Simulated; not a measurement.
**C3H4OZn: a spread of methods and bases**

How do the results and run time of C3H4OZn respond when the settings are drawn wide?

Computed with an electronic-structure code, Gaussian basis. Level: the settings change from run to run.

## (1) The relaxed structure

The geometry comes from an earlier relaxation with PBE0-D4 in a triple-zeta def2 set; it is a stationary point, not always the lowest conformer.

SMILES `C#C[O][Zn][CH3]`, 9 atoms, charge 0, spin multiplicity 1.

Atoms are counted from 1 here; the program's logs count them from 0.

Bond lengths: C1–C2 1.205 Å, C1–H6 1.061 Å, C2–O3 1.279 Å, O3–Zn4 1.816 Å, Zn4–C5 1.915 Å, C5–H7 1.091 Å, C5–H8 1.091 Å, C5–H9 1.091 Å. Angles: C2–C1–H6 178.7°, C1–C2–O3 179.0°, C2–O3–Zn4 121.7°, O3–Zn4–C5 176.7°, Zn4–C5–H7 110.0°, Zn4–C5–H8 110.2°, Zn4–C5–H9 110.2°, H7–C5–H8 108.8°, H7–C5–H9 108.8°, H8–C5–H9 108.8°.

Geometry (Å):

```
C    -1.46247    2.03676    2.03241
C    -0.56038    1.79253    1.27200
O     0.40590    1.55319    0.46818
Zn    0.54948   -0.03214   -0.40578
C     0.79390   -1.66557   -1.37569
H    -2.24756    2.27362    2.70639
H    -0.14611   -2.21785   -1.41789
H     1.12249   -1.45369   -2.39432
H     1.54475   -2.28685   -0.88529
```

## (2) PBE/pcseg-2

This run has atoms shaken by 0.08 Å, finite nuclei, D3(BJ) with three-body dispersion, high accuracy.

The input, in.yaml:

```yaml
crystal:
  periodic: [false, false, false]
  atoms:
    - {symbol: C, position_ang: [-1.416514, 1.971672, 2.049034]}
    - {symbol: C, position_ang: [-0.599558, 1.909075, 1.243951]}
    - {symbol: O, position_ang: [0.384458, 1.601184, 0.438627]}
    - {symbol: Zn, position_ang: [0.511451, -0.037292, -0.409966]}
    - {symbol: C, position_ang: [0.654671, -1.678628, -1.383464]}
    - {symbol: H, position_ang: [-2.188617, 2.374491, 2.789815]}
    - {symbol: H, position_ang: [-0.126768, -2.193189, -1.334873]}
    - {symbol: H, position_ang: [1.146405, -1.492763, -2.218907]}
    - {symbol: H, position_ang: [1.575008, -2.287523, -0.801519]}
basis:
  gaussian: {orbitals: pcseg-2, nuclear_model: gaussian}
hamiltonian: {xc: {name: PBE}, dispersion: d3bjatm}
accuracy: high
output: {forces: true}
```

The run is started by

```console
$ dft run in.yaml --threads 2 --pin off --events-out ev --progress --plain --max-ram 22528MiB --backend cpu
```

The log of the run, cut to the lines that bear on the results:

```text
Functional definition: PBE
  name "PBE"
  cite "Perdew, Burke & Ernzerhof, Phys. Rev. Lett. 77, 3865 (1996) doi:10.1103/PhysRevLett.77.3865"
  parent pbe
[...]
4079 factors; integrals over basis functions are off by at most 7.9e-8 eV
[...]
mean field -53629.26662185 eV, -1970.8391971304 hartree, gradient 5.9e-8 eV, S^2 0.000000; 0 other end points of the search recorded, 0 dependent functions left out
[...]
reference -53629.26662639 eV, -1970.8391972972 hartree; 30, 30 occupied and 202, 202 virtual orbitals, 4079 factors
Total energy: -53629.41623466 eV, -1970.8446952998 hartree
Atom 0 at    -1.416514     1.971672     2.049034 Å, force    -7.711413     2.117524     7.345873 eV/Å
Atom 1 at    -0.599558     1.909075     1.243951 Å, force     6.681518    -1.770970    -5.996856 eV/Å
Atom 2 at     0.384458     1.601184     0.438627 Å, force    -0.323299     0.211089    -0.063705 eV/Å
Atom 3 at     0.511451    -0.037292    -0.409966 Å, force    -0.318506     0.594068     0.343948 eV/Å
Atom 4 at     0.654671    -1.678628    -1.383464 Å, force     7.706833     2.349979     5.535895 eV/Å
Atom 5 at    -2.188617     2.374491     2.789815 Å, force     1.520996    -0.993835    -1.520687 eV/Å
Atom 6 at    -0.126768    -2.193189    -1.334873 Å, force    -6.730562    -4.524840    -0.122488 eV/Å
Atom 7 at     1.146405    -1.492763    -2.218907 Å, force     1.515566     0.785797    -4.587868 eV/Å
Atom 8 at     1.575008    -2.287523    -0.801519 Å, force    -2.341133     1.231188    -0.934112 eV/Å
Dipole moment:     0.226234    -0.580128    -0.437019 e Å
```

Wall time 17 s (2 threads of AMD EPYC 7R13, shared host); peak memory 1.2 GiB.

Largest force 10.859 eV/Å, dipole 3.65 D.

## (3) SVWN5/aug-cc-pVDZ

Options: atoms shaken by 0.03 Å.

The input, in.yaml:

```yaml
crystal:
  periodic: [false, false, false]
  atoms:
    - {symbol: C, position_ang: [-1.428561, 2.030259, 2.054267]}
    - {symbol: C, position_ang: [-0.543450, 1.811320, 1.271282]}
    - {symbol: O, position_ang: [0.398846, 1.608483, 0.497143]}
    - {symbol: Zn, position_ang: [0.565582, -0.043006, -0.408243]}
    - {symbol: C, position_ang: [0.777919, -1.655870, -1.384543]}
    - {symbol: H, position_ang: [-2.221512, 2.289241, 2.696235]}
    - {symbol: H, position_ang: [-0.138570, -2.223544, -1.456615]}
    - {symbol: H, position_ang: [1.069714, -1.475146, -2.409828]}
    - {symbol: H, position_ang: [1.570406, -2.331206, -0.838691]}
basis:
  gaussian: {orbitals: aug-cc-pVDZ}
hamiltonian: {xc: {name: SVWN5}}
output: {forces: true}
```

Same command.

The log of the run, cut to the lines that bear on the results:

```text
Functional definition: SVWN5
  name "SVWN5"
  cite "Dirac, Proc. Camb. Phil. Soc. 26, 376 (1930) doi:10.1017/S0305004100016108"
  cite "Slater, Phys. Rev. 81, 385 (1951) doi:10.1103/PhysRev.81.385"
  cite "Vosko, Wilk & Nusair, Can. J. Phys. 58, 1200 (1980) doi:10.1139/p80-159"
[...]
1710 factors; their error is unknown
[...]
mean field -53520.18449550 eV, -1966.8305029256 hartree, gradient 2.8e-5 eV, S^2 0.000000; 0 other end points of the search recorded, 0 dependent functions left out
[...]
reference -53520.18458173 eV, -1966.8305060947 hartree; 30, 30 occupied and 157, 157 virtual orbitals, 1710 factors
Total energy: -53520.18458173 eV, -1966.8305060947 hartree
Atom 0 at    -1.428561     2.030259     2.054267 Å, force    -1.189169     0.291976     1.039539 eV/Å
Atom 1 at    -0.543450     1.811320     1.271282 Å, force    -0.351570    -0.050023     0.253201 eV/Å
Atom 2 at     0.398846     1.608483     0.497143 Å, force     2.485091    -1.813471    -2.657211 eV/Å
Atom 3 at     0.565582    -0.043006    -0.408243 Å, force    -0.192794     1.041802     0.489298 eV/Å
Atom 4 at     0.777919    -1.655870    -1.384543 Å, force     1.506855    -0.620843     1.679044 eV/Å
Atom 5 at    -2.221512     2.289241     2.696235 Å, force    -0.777970     0.229713     0.646014 eV/Å
Atom 6 at    -0.138570    -2.223544    -1.456615 Å, force    -0.913654    -0.425955     0.237825 eV/Å
Atom 7 at     1.069714    -1.475146    -2.409828 Å, force     0.560956     0.290481    -0.765633 eV/Å
Atom 8 at     1.570406    -2.331206    -0.838691 Å, force    -1.127746     1.056320    -0.922077 eV/Å
Dipole moment:     0.286732    -0.698394    -0.554531 e Å
```

Wall time 2.6 s (2 threads of AMD EPYC 7R13, shared host).

Largest force 4.065 eV/Å, dipole 4.50 D.

## (4) wPBEh/cc-pVTZ-DK

Options: finite nuclei.

The input, in.yaml:

```yaml
crystal:
  periodic: [false, false, false]
  atoms:
    - {symbol: C, position_ang: [-1.462470, 2.036764, 2.032410]}
    - {symbol: C, position_ang: [-0.560381, 1.792532, 1.271996]}
    - {symbol: O, position_ang: [0.405902, 1.553190, 0.468175]}
    - {symbol: Zn, position_ang: [0.549476, -0.032142, -0.405783]}
    - {symbol: C, position_ang: [0.793902, -1.665570, -1.375687]}
    - {symbol: H, position_ang: [-2.247564, 2.273624, 2.706386]}
    - {symbol: H, position_ang: [-0.146111, -2.217849, -1.417887]}
    - {symbol: H, position_ang: [1.122490, -1.453688, -2.394320]}
    - {symbol: H, position_ang: [1.544745, -2.286852, -0.885292]}
basis:
  gaussian: {orbitals: cc-pVTZ-DK, nuclear_model: gaussian}
hamiltonian: {xc: {name: wPBEh}}
output: {forces: true}
```

The command is unchanged.

The log of the run, cut to the lines that bear on the results:

```text
Functional definition: wPBEh
  name "wPBEh"
  cite "Heyd, Scuseria & Ernzerhof, J. Chem. Phys. 118, 8207 (2003) doi:10.1063/1.1564060"
  cite "Krukau, Vydrov, Izmaylov & Scuseria, J. Chem. Phys. 125, 224106 (2006) doi:10.1063/1.2404663"
  cite "Heyd & Scuseria, J. Chem. Phys. 120, 7274 (2004) doi:10.1063/1.1668634"
  cite "Ernzerhof & Perdew, J. Chem. Phys. 109, 3313 (1998) doi:10.1063/1.476928"
  cite "Perdew, Burke & Ernzerhof, Phys. Rev. Lett. 77, 3865 (1996) doi:10.1103/PhysRevLett.77.3865"
  parent pbe
[...]
1570 factors; their error is unknown
100 factors; integrals over basis functions are off by at most 1.7e-6 eV
[...]
mean field -54083.30621281 eV, -1987.5248443391 hartree, gradient 2.2e-5 eV, S^2 0.000000; 0 other end points of the search recorded, 0 dependent functions left out
[...]
reference -54083.30626040 eV, -1987.5248460881 hartree; 30, 30 occupied and 214, 214 virtual orbitals, 1570 factors
Total energy: -54083.30626040 eV, -1987.5248460881 hartree
Relativity: scalar
Atom 0 at    -1.462470     2.036764     2.032410 Å, force     0.058154    -0.013281    -0.047541 eV/Å
Atom 1 at    -0.560381     1.792532     1.271996 Å, force    -0.205030     0.024132     0.157552 eV/Å
Atom 2 at     0.405902     1.553190     0.468175 Å, force     0.123239    -0.219429    -0.194773 eV/Å
Atom 3 at     0.549476    -0.032142    -0.405783 Å, force    -0.000248     0.020819     0.010043 eV/Å
Atom 4 at     0.793902    -1.665570    -1.375687 Å, force    -0.015924     0.125398     0.074163 eV/Å
Atom 5 at    -2.247564     2.273624     2.706386 Å, force     0.051349    -0.009315    -0.041204 eV/Å
Atom 6 at    -0.146111    -2.217849    -1.417887 Å, force     0.030087     0.032200     0.008856 eV/Å
Atom 7 at     1.122490    -1.453688    -2.394320 Å, force    -0.013838     0.005883     0.041615 eV/Å
Atom 8 at     1.544745    -2.286852    -0.885292 Å, force    -0.027789     0.033592    -0.008711 eV/Å
Dipole moment:     0.227308    -0.614861    -0.461239 e Å
```

Wall time 8.1 s (2 threads of AMD EPYC 7R13, shared host); peak memory 0.82 GiB.

Largest force 0.318 eV/Å, dipole 3.85 D.

## (5) r2SCAN50/x2c-TZVPPall

This run has multiplicity 3, restricted open-shell orbitals, D3(BJ) with three-body dispersion.

in.yaml: that of step 4 with these lines changed.

```diff
@@ -13,4 +13,5 @@
 basis:
-  gaussian: {orbitals: cc-pVTZ-DK, nuclear_model: gaussian}
-hamiltonian: {xc: {name: wPBEh}}
+  gaussian: {orbitals: x2c-TZVPPall}
+magnetization: {spin_polarized: false, initial_magnetization: 2}
+hamiltonian: {xc: {name: r2SCAN50}, dispersion: d3bjatm}
 output: {forces: true}
```

Launched as before.

The log of the run, cut to the lines that bear on the results:

```text
Functional definition: r2SCAN50
  name "r2SCAN50"
  cite "Bursch, Neugebauer, Ehlert & Grimme, J. Chem. Phys. 156, 134105 (2022) doi:10.1063/5.0086040"
  cite "Furness, Kaplan, Ning, Perdew & Sun, J. Phys. Chem. Lett. 11, 8208 (2020) doi:10.1021/acs.jpclett.0c02405"
  cite "Furness, Kaplan, Ning, Perdew & Sun, J. Phys. Chem. Lett. 11, 9248 (2020) doi:10.1021/acs.jpclett.0c03077"
  parent r2scan
[...]
1716 factors; their error is unknown
[...]
mean field -54082.74274997 eV, -1987.5041374617 hartree, gradient 5.4e-6 eV, S^2 2.000000; 6 other end points of the search recorded, 0 dependent functions left out
[...]
reference -54082.74276022 eV, -1987.5041378385 hartree; 31, 29 occupied and 213, 215 virtual orbitals, 1716 factors
Total energy: -54082.79797191 eV, -1987.5061668307 hartree
Relativity: scalar
Atom 0 at    -1.462470     2.036764     2.032410 Å, force    -2.389261     0.552486     1.968336 eV/Å
Atom 1 at    -0.560381     1.792532     1.271996 Å, force     6.520134    -1.213596    -5.226836 eV/Å
Atom 2 at     0.405902     1.553190     0.468175 Å, force    -4.280077     3.964360     4.972970 eV/Å
Atom 3 at     0.549476    -0.032142    -0.405783 Å, force    -0.449484    -2.636781    -0.957953 eV/Å
Atom 4 at     0.793902    -1.665570    -1.375687 Å, force     0.461387    -0.643424    -0.662223 eV/Å
Atom 5 at    -2.247564     2.273624     2.706386 Å, force     0.110678    -0.090857    -0.123434 eV/Å
Atom 6 at    -0.146111    -2.217849    -1.417887 Å, force     0.183865     0.181490     0.049790 eV/Å
Atom 7 at     1.122490    -1.453688    -2.394320 Å, force    -0.031296    -0.173151     0.114458 eV/Å
Atom 8 at     1.544745    -2.286852    -0.885292 Å, force    -0.125945     0.059472    -0.135107 eV/Å
Dipole moment:    -0.532397     0.691613     0.715062 e Å
```

Run time: 55 s. Hardware: 2 threads of AMD EPYC 7R13, shared host; peak memory 1.4 GiB.

Largest force 8.444 eV/Å, dipole 5.42 D.

(Continued in part 2 of 2.)
